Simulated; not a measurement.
# SiWN3: from a guess to a relaxed structure, part 2 of 2

The task: take a trial cell of SiWN3 to zero force and stress.

DFT PBE, scalar-relativistic, plane waves, PAW.

**4. Relaxation on the finer mesh**

The end of the coarse run is made exact in the group found at a tolerance of 0.06 Å and reduced to its primitive cell.

File input.yaml:

```yaml
crystal:
  lattice:
    - [3.968110571, 0.0, 0.0]
    - [0.0, 3.968110571, 0.0]
    - [0.0, 0.0, 3.968110571]
  atoms:
    - { symbol: Si, position: [0.5, 0.5, 0.5] }
    - { symbol: W, position: [0.0, 0.0, 0.0] }
    - { symbol: "N", position: [0.0, 0.5, 0.0] }
    - { symbol: "N", position: [0.0, 0.0, 0.5] }
    - { symbol: "N", position: [0.5, 0.0, 0.0] }
basis:
  ecutwfc: 420
kpoints:
  mp_grid: { grid: [10, 10, 10] }
hamiltonian:
  xc: pbe
scf:
  occupations: { method: gaussian, width: 0.1 }
output:
  forces: true
  stress: true
  eigenvalues: true
relax:
  adjacent_minimum: "off"
  f_tol: 0.01
  max_steps: 80
  cell: { stress_tol: 0.05 }
```

The run is started by

```bash
> dft run input.yaml --threads 1 --pin off --max-ram 2560MiB --backend cpu --events-out ev --progress --plain --runs-dir out
```

The program printed:

```text
Warning: RAYON_NUM_THREADS=1 ignored (pool sized by the plan → 1); use --threads N
Engine: dft, x86_64-unknown-linux-gnu
Pseudopotentials: kind: paw
Pseudopotential: Si, paw, valence charge 4, recommended cutoff 420 eV (normal), Si.paw
Pseudopotential: W, paw, valence charge 14, recommended cutoff 420 eV (normal), W.paw
Pseudopotential: N, paw, valence charge 5, recommended cutoff 420 eV (normal), N.paw
Functional definition: PBE
  parameter kappa = 0.804
  parameter beta = 0.06672455060314922
  exchange = pbe_x(kappa = kappa, mu = beta*pi^2/3)
  correlation = pbe_c(beta = beta)
Crystal: 5 atoms, lattice volume = 62.481 Å³
Basis set: ecut = 420 eV, 1213 PW (Γ), exchange–correlation on 54×54×54 points (8 copies of the dense FFT grid, shifted against one another)
Bands: 22, of which v1, the nominal top of the filled ones, is band 17 counted from 1 (16 counted from 0)
Symmetry: 48 space group operations
Space group: Pm-3m (ITA 221), of the structure as read, at distance tolerance 4.0e-5 Å
k-points: 56 of 1000
Non-local potential: Si, projectors of the file, l = 0: 2, l = 1: 2, l = 2: 2
Non-local potential: W, projectors of the file, l = 0: 3, l = 1: 2, l = 2: 2, l = 3: 1
Non-local potential: N, projectors of the file, l = 0: 2, l = 1: 2, l = 2: 1
PAW form: soft (Blöchl's): semilocal exchange-correlation on the pseudo side does not see the compensation charge
PAW one-centre angular grid: Si, 110 points (default); XC on 64 Gauss nodes
PAW one-centre angular grid: W, 590 points (default); XC on 64 Gauss nodes
PAW one-centre angular grid: N, 110 points (default); XC on 64 Gauss nodes
Initial density: superposition of atomic densities (neutral atoms: chi_scale 0, normalization atom), corrected by the library's trained network
Initial wavefunctions: pseudopotential atomic-orbital guess
Functional: x = pbe(κ = 0.804, μ = 0.2195149727645171), c = pbe(β = 0.06672455060314922)
SCF iter   1: F=—  HF=-12169.022849 eV  |F-HF|=—  |Δ(HF+E_count)|=         —  Δρ=6.12e-3  dr2=2.59e-2  ethr=1.77e-3  ⟨swp⟩=5.4  Hψ=5896  notcnv=0
preconditioner: auto → Kerker (q_TF=auto, 2.453 Å⁻¹)  [metal: Δε(μ)=0.015 eV  Ē_g=8.639 eV  σ=0.100 eV  W_gap=0.08  n_scr=18 (ndim 8)  ℏωp=23.5 eV  f_vac=0.000  D(μ)=2.58/eV (n_scr^D=18)]
SCF iter   2: F=—  HF=-12169.019319 eV  |F-HF|=—  |Δ(HF+E_count)|=   3.53e-3  Δρ=3.32e-3  dr2=9.15e-3  ethr=7.86e-5  ⟨swp⟩=1.0  Hψ=1680  notcnv=0
SCF iter   3: F=—  HF=-12169.017203 eV  |F-HF|=—  |Δ(HF+E_count)|=   2.12e-3  Δρ=6.79e-4  dr2=4.39e-4  ethr=2.77e-5  ⟨swp⟩=2.1  Hψ=1559  notcnv=0
SCF iter   4: F=—  HF=-12169.017087 eV  |F-HF|=—  |Δ(HF+E_count)|=   1.16e-4  Δρ=1.56e-4  dr2=1.27e-5  ethr=1.33e-6  ⟨swp⟩=2.0  Hψ=1629  notcnv=0
SCF iter   5: F=—  HF=-12169.016766 eV  |F-HF|=—  |Δ(HF+E_count)|=   3.21e-4  Δρ=3.79e-5  dr2=6.72e-7  ethr=3.85e-8  ⟨swp⟩=2.1  Hψ=1865  notcnv=0
SCF iter   6: F=-12169.016767 eV  HF=-12169.016767 eV  |F-HF|=3.00e-8  |Δ(HF+E_count)|=   6.20e-7  Δρ=6.73e-6  dr2=2.79e-8  ethr=3.03e-10  ⟨swp⟩=8.8  Hψ=5966  notcnv=0
SCF 1 converged in 6 iterations: F = -12169.016767 eV  dr2 = 2.79e-8
relax step   1: F+E_penalty+E_count = -12169.01676676 eV  Δ(F+E_penalty+E_count) = +0.000e0 eV  max|allowed force component| = 5.880e-30 eV/Å  Δτ_max = 0.0000 Å  P = -0.087 GPa  Ω = 62.481 Å³  (6 SCF iters, dr2 threshold 1.00e-7 eV, accepted)
Crystal: 5 atoms, lattice volume = 62.451 Å³
Initial density: handed on by an earlier stage of this run
Initial wavefunctions: those handed on with the density
iter 1 solved again at ethr=2.70e-8 eV; its pass at ethr=3.10e-3 eV (dr2=8.92e-6 eV) is discarded
SCF iter   1: F=—  HF=-12169.017182 eV  |F-HF|=—  |Δ(HF+E_count)|=         —  Δρ=1.12e-4  dr2=8.22e-6  ethr=2.70e-8  ⟨swp⟩=2.0  Hψ=7793  notcnv=0
preconditioner: auto → Kerker (q_TF=auto, 2.453 Å⁻¹)  [metal: Δε(μ)=0.041 eV  Ē_g=8.673 eV  σ=0.100 eV  W_gap=0.22  n_scr=18 (ndim 8)  ℏωp=23.5 eV  f_vac=0.000  D(μ)=2.65/eV (n_scr^D=26)]
SCF iter   2: F=—  HF=-12169.016855 eV  |F-HF|=—  |Δ(HF+E_count)|=   3.27e-4  Δρ=5.59e-5  dr2=2.34e-6  ethr=2.49e-8  ⟨swp⟩=2.1  Hψ=1966  notcnv=0
SCF iter   3: F=—  HF=-12169.016854 eV  |F-HF|=—  |Δ(HF+E_count)|=   4.79e-7  Δρ=9.30e-6  dr2=7.38e-8  ethr=7.10e-9  ⟨swp⟩=2.1  Hψ=1721  notcnv=0
iter 4 did not close the SCF: its close was put off for the readings that it lacked (scf_convergence_deferred on its scf_iter line)
SCF iter   4: F=-12169.016854 eV  HF=-12169.016854 eV  |F-HF|=3.65e-9  |Δ(HF+E_count)|=   2.35e-9  Δρ=2.84e-6  dr2=1.05e-8  ethr=2.24e-10  ⟨swp⟩=2.2  Hψ=1713  notcnv=0
iter 5 did not close the SCF: its close was put off for the readings that it lacked (scf_convergence_deferred on its scf_iter line)
SCF iter   5: F=-12169.016854 eV  HF=-12169.016854 eV  |F-HF|=6.55e-11  |Δ(HF+E_count)|=  5.73e-10  Δρ=7.17e-7  dr2=3.15e-10  ethr=3.17e-11  ⟨swp⟩=2.1  Hψ=1765  notcnv=0
SCF iter   6: F=-12169.016854 eV  HF=-12169.016854 eV  |F-HF|=7.28e-12  |Δ(HF+E_count)|=  1.51e-10  Δρ=9.19e-8  dr2=4.61e-12  ethr=1.00e-12  ⟨swp⟩=1.6  Hψ=3351  notcnv=0
SCF 2 converged in 6 iterations: F = -12169.016854 eV  dr2 = 4.61e-12
relax step   2: F+E_penalty+E_count = -12169.01685450 eV  Δ(F+E_penalty+E_count) = -8.774e-5 eV  max|allowed force component| = 5.377e-30 eV/Å  Δτ_max = 0.0000 Å  P = +0.024 GPa  Ω = 62.451 Å³  energy of the carried Pulay correction = +8.174e-5 eV  (6 SCF iters, dr2 threshold 1.87e-8 eV, accepted)
Initial wavefunctions: pseudopotential atomic-orbital guess (no wavefunctions were taken with the density)
iter 1 solved again at ethr=7.03e-8 eV; its pass at ethr=3.10e-3 eV (dr2=2.32e-5 eV) is discarded
SCF iter   1: F=—  HF=-12169.017167 eV  |F-HF|=—  |Δ(HF+E_count)|=         —  Δρ=1.33e-5  dr2=2.87e-8  ethr=7.03e-8  ⟨swp⟩=3.0  Hψ=9007  notcnv=0
preconditioner: auto → Kerker (q_TF=auto, 2.453 Å⁻¹)  [metal: Δε(μ)=0.041 eV  Ē_g=8.672 eV  σ=0.100 eV  W_gap=0.22  n_scr=18 (ndim 8)  ℏωp=23.5 eV  f_vac=0.000  D(μ)=2.65/eV (n_scr^D=26)]
SCF iter   2: F=—  HF=-12169.016840 eV  |F-HF|=—  |Δ(HF+E_count)|=   3.27e-4  Δρ=5.72e-6  dr2=5.17e-9  ethr=8.70e-11  ⟨swp⟩=3.2  Hψ=2905  notcnv=0
SCF iter   3: F=—  HF=-12169.016840 eV  |F-HF|=—  |Δ(HF+E_count)|=   1.72e-9  Δρ=3.97e-6  dr2=2.46e-9  ethr=1.57e-11  ⟨swp⟩=1.0  Hψ=1232  notcnv=0
SCF iter   4: F=—  HF=-12169.016840 eV  |F-HF|=—  |Δ(HF+E_count)|=  8.95e-10  Δρ=2.43e-6  dr2=8.48e-10  ethr=7.47e-12  ⟨swp⟩=2.1  Hψ=1944  notcnv=0
iter 5 did not close the SCF: its close was put off for the readings that it lacked (scf_convergence_deferred on its scf_iter line)
SCF iter   5: F=-12169.016840 eV  HF=-12169.016840 eV  |F-HF|=3.64e-12  |Δ(HF+E_count)|=  6.29e-10  Δρ=2.10e-7  dr2=4.67e-12  ethr=2.57e-12  ⟨swp⟩=2.4  Hψ=1779  notcnv=0
SCF iter   6: F=-12169.016840 eV  HF=-12169.016840 eV  |F-HF|=1.27e-11  |Δ(HF+E_count)|=  9.09e-12  Δρ=3.41e-7  dr2=2.01e-11  ethr=1.00e-12  ⟨swp⟩=3.1  Hψ=4191  notcnv=0
SCF 3 converged in 6 iterations: F = -12169.016840 eV  dr2 = 2.01e-11
relax step   3: F+E_penalty+E_count = -12169.01684029 eV  Δ(F+E_penalty+E_count) = +1.420e-5 eV  max|allowed force component| = 7.037e-30 eV/Å  Δτ_max = 0.0000 Å  P = +0.023 GPa  Ω = 62.451 Å³  stress off target by 2.26e-2 GPa  SCF on the basis re-selected at this cell (its energy is not comparable with the rows above)  (6 SCF iters)
basis re-selected at this cell: Δ(F+E_penalty+E_count) = +1.420e-5 eV, ΔP = -0.002 GPa vs the last step (what re-selecting the basis moved, of the pressure what is left beyond the Pulay correction that the steps carried, after the strain that the cell walked since its last selection, with what the two solves' SCF thresholds leave and, on support functions, any second-order correction that the steps lacked; it is no measure of the basis error at this ecutwfc). This SCF's stress stands 2.26e-2 GPa from its target on what of the cell is left free (relax.cell.stress_tol is 5.00e-2 GPa) and its largest allowed force component is 7.04e-30 eV/Å (relax.f_tol is 1.00e-2 eV/Å): within both
SCF converged after 6 iterations
Free energy (F): -12169.016840 eV
Harris-Foulkes:  -12169.016840 eV  (|F-HF|=1.27e-11)
Internal energy: -12169.003597 eV  (E = F + TS)
E sigma→0 (E₀):  -12169.010219 eV
Entropy (-TS):   -0.013243 eV (-2.649 meV/atom)
Fermi energy:    10.042559 eV
--- Per-component energies (eV) ---
  E_band       = -196.862704
  E_kinetic    = 864.989677
  E_local      = -1957.433853  (includes V_loc(G=0)·N_el)
  E_nonlocal   = 162.312248
  E_hartree    = 710.213161
  E_xc         = -497.381037
  E_vxc        = -507.522953  (∫ρ·V_xc dr)
  E_paw        = -9452.438726  (= ΣΔE_a)
  E_vpaw       = -179.634419  (= ΣTr[D̂ρ^β])
  E_aug_tail   = 0.000198  (compensation charges beyond the density's cutoff)
  E_ewald      = -1999.265265
  E_smearing   = -0.013243  (= −TS)
  E_closure    = -0.000000  (closes the sum)
  Σ components = -12169.016840   (vs F -12169.016840, Δ=0.00e0)
--- Forces (eV/Å), atoms counted from 1 ---
  atom   1  Si    -0.00000000    -0.00000000     0.00000000
  atom   2  W      0.00000000    -0.00000000    -0.00000000
  atom   3  N      0.00000000    -0.00000000     0.00000000
  atom   4  N      0.00000000    -0.00000000     0.00000000
  atom   5  N      0.00000000    -0.00000000     0.00000000
  max |Σ_I F_I| component: 1.74e-29 eV/Å
--- Stress (GPa, compression-positive) ---
        0.022569      -0.000000       0.000000
       -0.000000       0.022569       0.000000
        0.000000       0.000000       0.022569
  P = ⅓ Tr σ = 0.0226 GPa (0.226 kbar)
--- Band table (eV; the first three rows and the last of 56) ---
  k-point 0: bands = ["-64.3866", "-28.6589", "-28.6589", "-28.6589", "-5.5550", "-3.6461", "-3.6461", "4.7657", "6.2119", "6.2119", "6.2119", "9.2283", "9.2283", "9.2283", "9.7783", "9.7783", "9.7783", "9.9861", "9.9861", "9.9861", "14.7540", "14.7540"]
  k-point 1: bands = ["-64.3866", "-28.6618", "-28.6586", "-28.6586", "-5.4844", "-3.6403", "-3.6005", "4.4492", "6.2057", "6.2057", "6.4398", "8.7221", "8.7221", "9.1388", "9.3186", "9.6800", "9.6800", "9.9982", "10.7513", "10.7513", "14.3936", "14.6175"]
  k-point 2: bands = ["-64.3866", "-28.6694", "-28.6580", "-28.6580", "-5.2962", "-3.6248", "-3.4693", "3.9119", "6.1775", "6.1775", "6.3827", "8.1122", "8.1122", "8.8197", "8.9189", "9.7002", "9.7002", "10.0304", "11.7934", "11.7934", "13.6715", "14.2877"]
  k-point 55: bands = ["-64.3862", "-28.6837", "-28.6837", "-28.6837", "-2.5344", "-2.5344", "-2.5344", "3.6663", "3.6663", "3.6663", "3.7938", "4.0707", "4.0707", "4.2399", "10.7567", "10.7567", "10.7567", "12.9337", "12.9337", "12.9337", "16.3610", "16.3610"]
--- Relaxed structure (2 steps of the walk, 2 accepted, 1 SCFs on fresh bases) ---
  F+E_penalty+E_count = -12169.01684029 eV   max|allowed force component| = 7.037e-30 eV/Å   (the final SCF, on the basis selected at the relaxed cell)
  cell:  # Å, volume = 62.4506 Å³
    - [3.9674567842930655, 0.0, 8.024708101613482e-36]
    - [-2.0061770254033706e-36, 3.9674567842930655, 0.0]
    - [8.024708101613482e-36, 0.0, 3.9674567842930655]
  atoms:
    - { symbol: Si, position: [0.49999999999999994, 0.49999999999999994, 0.49999999999999994] }
    - { symbol: W, position: [-8.689568248455048e-39, -1.5799214997190997e-39, -1.1849411247893246e-39] }
    - { symbol: N, position: [-8.689568248455003e-39, 0.49999999999999994, -1.1849411247893246e-39] }
    - { symbol: N, position: [-8.689568248455045e-39, -1.5799214997190997e-39, 0.49999999999999994] }
    - { symbol: N, position: [0.49999999999999994, -1.5799214997190997e-39, -1.1849411247892863e-39] }
```

Wall time 31 s (1 thread of Intel Xeon at 2.50GHz (Skylake/Cascade Lake), shared host); peak memory 0.4 GiB.

The steps of the relaxation:

```
step  energy from step 1 (eV/cell)  largest force component (eV/Å)  pressure (GPa)  volume (Å³)
   1                        0.0000                          0.0000           -0.09        62.48
   2                       -0.0001                          0.0000            0.02        62.45
   3                       -0.0001                          0.0000            0.02        62.45
```

Step 1 is the start. Step 3 repeats the geometry before it on a plane-wave basis chosen anew for that cell, so its energy need not be comparable with the rows above.

|  | before | after | change |
| --- | --- | --- | --- |
| a (Å) | 3.968 | 3.967 | 0.0 % |
| b (Å) | 3.968 | 3.967 | 0.0 % |
| c (Å) | 3.968 | 3.967 | 0.0 % |
| volume (Å³/atom) | 12.50 | 12.49 | 0.0 % |
| shortest distance (Å) | 1.984 | 1.984 | 0.0 % |
| space group (0.01 Å) | Pm-3m | Pm-3m | same |

Forces and stress were held to the start's 48 operations: a distortion of lower symmetry was not tested.

**5. What came out**

What follows sums up all 2 parts. Changes of volume or cell count from the first structure of part 1.

| quantity | value |
| --- | --- |
| symmetry at the end (tolerance 0.05 Å) | space group Pm-3m (No. 221) |
| conventional cell | a = 3.967 Å, b = 3.967 Å, c = 3.967 Å, α = 90.00°, β = 90.00°, γ = 90.00° |
| volume | 12.49 Å³/atom |
| energy over the elements (uncorrected; H, N, O, F and Cl as molecules) | +0.73 eV/atom |
| gap on the mesh | none (metal) |

What this shows: The space group Pm-3m (No. 221) is kept, and the volume per atom grows by 4.1 % from the first guess. With a positive formation energy it can't be a ground state. No finished test with a distortion of lower symmetry is shown, so the end may be a saddle point. The runs treat W without spin-orbit coupling. Some metallic runs here have no spin polarisation while others do; where cell and settings agree, the difference is what magnetism gains. Other magnetic orders were not searched.
